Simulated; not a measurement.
# HoTe3: what a guessed cell relaxes into, part 2 of 2

Aim: relax a trial structure of HoTe3 and see where it ends.

DFT PBE, scalar-relativistic, plane waves, PAW; 4f electrons in the core of a trivalent norm-conserving potential. The steps go on from the part before.

## 4. Relaxation repeated from the relaxed cell

File input.yaml:

```yaml
crystal:
  lattice:
    - [0.0, 3.8402029468, 3.8402029468]
    - [3.8402029468, 0.0, 3.8402029468]
    - [3.8402029468, 3.8402029468, 0.0]
  atoms:
    - { symbol: Ho, position: [0.0, 0.0, 0.0] }
    - { symbol: Te, position: [0.5, 0.5, 0.5] }
    - { symbol: Te, position: [0.75, 0.75, 0.75] }
    - { symbol: Te, position: [0.25, 0.25, 0.25] }
basis:
  ecutwfc: 690
kpoints:
  mp_grid: { grid: [10, 10, 10] }
hamiltonian:
  xc: pbe
  pseudopotentials:
    kind: paw
    paw: { Ho: "pseudopotentials/pbe/nc/lanthanide_3plus/Ho.nc.paw" }
scf:
  occupations: { method: gaussian, width: 0.1 }
output:
  forces: true
  stress: true
  eigenvalues: true
relax:
  adjacent_minimum: "off"
  f_tol: 0.01
  max_steps: 80
  cell: { stress_tol: 0.05 }
```

Started as:

```
dft run input.yaml --threads 1 --pin off --max-ram 2560MiB --backend cpu --events-out ev --progress --plain --runs-dir out
```

Log, shortened:

```text
Warning: RAYON_NUM_THREADS=1 ignored (pool sized by the plan → 1); use --threads N
Ho: read from a norm-conserving record beside PAW files; such a site has no one-centre terms, and under a hybrid no exact exchange with its core (scaled_semilocal), whatever hamiltonian.pseudopotentials.frozen_core_exchange says
[...]
Pseudopotentials: kind: paw
Pseudopotential: Ho, nc, valence charge 11, recommended cutoff 680.284656 eV (normal), <dir>
Pseudopotential: Te, paw, valence charge 16, recommended cutoff 420 eV (normal), Te.paw
Functional definition: PBE
[...]
Crystal: 4 atoms, lattice volume = 113.264 Å³
Basis set: ecut = 690 eV, 4645 PW (Γ), exchange–correlation on 96×96×96 points (8 copies of the dense FFT grid, shifted against one another)
Bands: 36, of which v1, the nominal top of the filled ones, is band 30 counted from 1 (29 counted from 0)
Symmetry: 48 space group operations
[...]
  atom   1  Ho    -0.00000000    -0.00000000    -0.00000000
  atom   2  Te     0.00000000     0.00000000     0.00000000
  atom   3  Te     0.00000000    -0.00000000     0.00000000
  atom   4  Te     0.00000000    -0.00000000    -0.00000000
[...]
--- Stress (GPa, compression-positive) ---
       -0.006323      -0.000000       0.000000
        0.000000      -0.006323       0.000000
       -0.000000      -0.000000      -0.006323
  P = ⅓ Tr σ = -0.0063 GPa (-0.063 kbar)
--- Band table (eV; the first three rows and the last of 47) ---
[...]
--- Relaxed structure (1 steps of the walk, 1 accepted, 1 SCFs on fresh bases) ---
  F+E_penalty+E_count = -22142.76130457 eV   max|allowed force component| = 7.951e-19 eV/Å   (the final SCF, on the basis selected at the relaxed cell)
  cell:  # Å, volume = 113.2642 Å³
    - [0.0, 3.8402029468, 3.8402029468]
    - [3.8402029468, 0.0, 3.8402029468]
    - [3.8402029468, 3.8402029468, 0.0]
  atoms:
    - { symbol: Ho, position: [0.0, 0.0, 0.0] }
    - { symbol: Te, position: [0.5, 0.5, 0.5] }
    - { symbol: Te, position: [0.75, 0.75, 0.75] }
    - { symbol: Te, position: [0.25, 0.25, 0.25] }
```

Run time: 1.7 min. Hardware: 1 thread of Intel Xeon at 2.50GHz (Skylake/Cascade Lake), shared host; peak memory 0.64 GiB.

Step by step:

```
step  E - E(step 1) (eV/cell)  largest force component (eV/Å)  pressure (GPa)  volume (Å³)
   1                   0.0000                          0.0000           -0.01       113.26
   2                   0.0000                          0.0000           -0.01       113.26
```

Step 1 is the start. Step 2 repeats the geometry before it on a plane-wave basis chosen anew for that cell, so its energy need not be comparable with the rows above.

Lengths and angles in the start's conventional setting:

|  | before | after | change |
| --- | --- | --- | --- |
| a (Å) | 7.680 | 7.680 | 0.0 % |
| b (Å) | 7.680 | 7.680 | 0.0 % |
| c (Å) | 7.680 | 7.680 | 0.0 % |
| volume (Å³/atom) | 28.32 | 28.32 | 0.0 % |
| shortest distance (Å) | 3.326 | 3.326 | 0.0 % |
| space group (0.01 Å) | Fm-3m | Fm-3m | same |

Forces and stress were held to the start's 48 operations: a distortion of lower symmetry was not tested.

## 5. A further run, with the input changed

Edit input.yaml of step 4 so:

```diff
@@ -19,2 +19,3 @@
     paw: { Ho: "pseudopotentials/pbe/nc/lanthanide_3plus/Ho.nc.paw" }
+  hubbard: { sites: [{ species: Ho, l: f, u_eff: 1.0 }], double_counting: fll }
 scf:
@@ -23,4 +24,4 @@
   forces: true
+  eigenvalues: true
   stress: true
-  eigenvalues: true
 relax:
```

Started as:

```
dft run input.yaml --threads 1 --pin off --max-ram 2560MiB --backend cpu --events-out ev --progress --plain --runs-dir out
```

Log:

```text
Error: inconsistent input (hamiltonian.hubbard.sites[].l, hamiltonian.hubbard.sites[].shell): hamiltonian.hubbard: the Ho pseudopotential carries no l=3 pseudo-atomic shell — pick an l its table provides
```

Run time: 0.21 s. Hardware: 1 thread of Intel Xeon at 2.50GHz (Skylake/Cascade Lake), shared host; peak memory 0.087 GiB.

## 6. Diagnosis

The program refused the input before any cycle. It says: «inconsistent input (hamiltonian.hubbard.sites[].l, hamiltonian.hubbard.sites[].shell): hamiltonian.hubbard: the Ho pseudopotential carries no l=3 pseudo-atomic shell — pick an l its table provides»

The suspect setting: hamiltonian.hubbard.sites is [{species: Ho, l: f, u_eff: 1.0}]. U was placed on a shell that is absent, full or empty, where it has nothing to correct.

The cure: delete hamiltonian.hubbard.sites.

## 7. What came out

This closing draws on all 2 parts. Changes of volume or cell count from the first structure of part 1.

| quantity | value |
| --- | --- |
| symmetry at the end (tolerance 0.05 Å) | space group Fm-3m (No. 225) |
| conventional cell | a = 7.680 Å, b = 7.680 Å, c = 7.680 Å, α = 90.00°, β = 90.00°, γ = 90.00° |
| volume | 28.32 Å³/atom |
| energy over the elements | -0.37 eV/atom |
| gap on the mesh | none (metal) |

What this shows: The space group Fm-3m (No. 225) is kept, and the volume per atom shrinks by 7.1 % from the first guess. It lies below the elements, which doesn't yet make it stable: competing phases were not computed in this session. No finished test with a distortion of lower symmetry is shown, so the end may be a saddle point. Spin-orbit coupling is left out for Ho, Te. The lanthanide's 4f electrons sit in the core of its potential, so it is trivalent by construction and shows no f bands or moments.
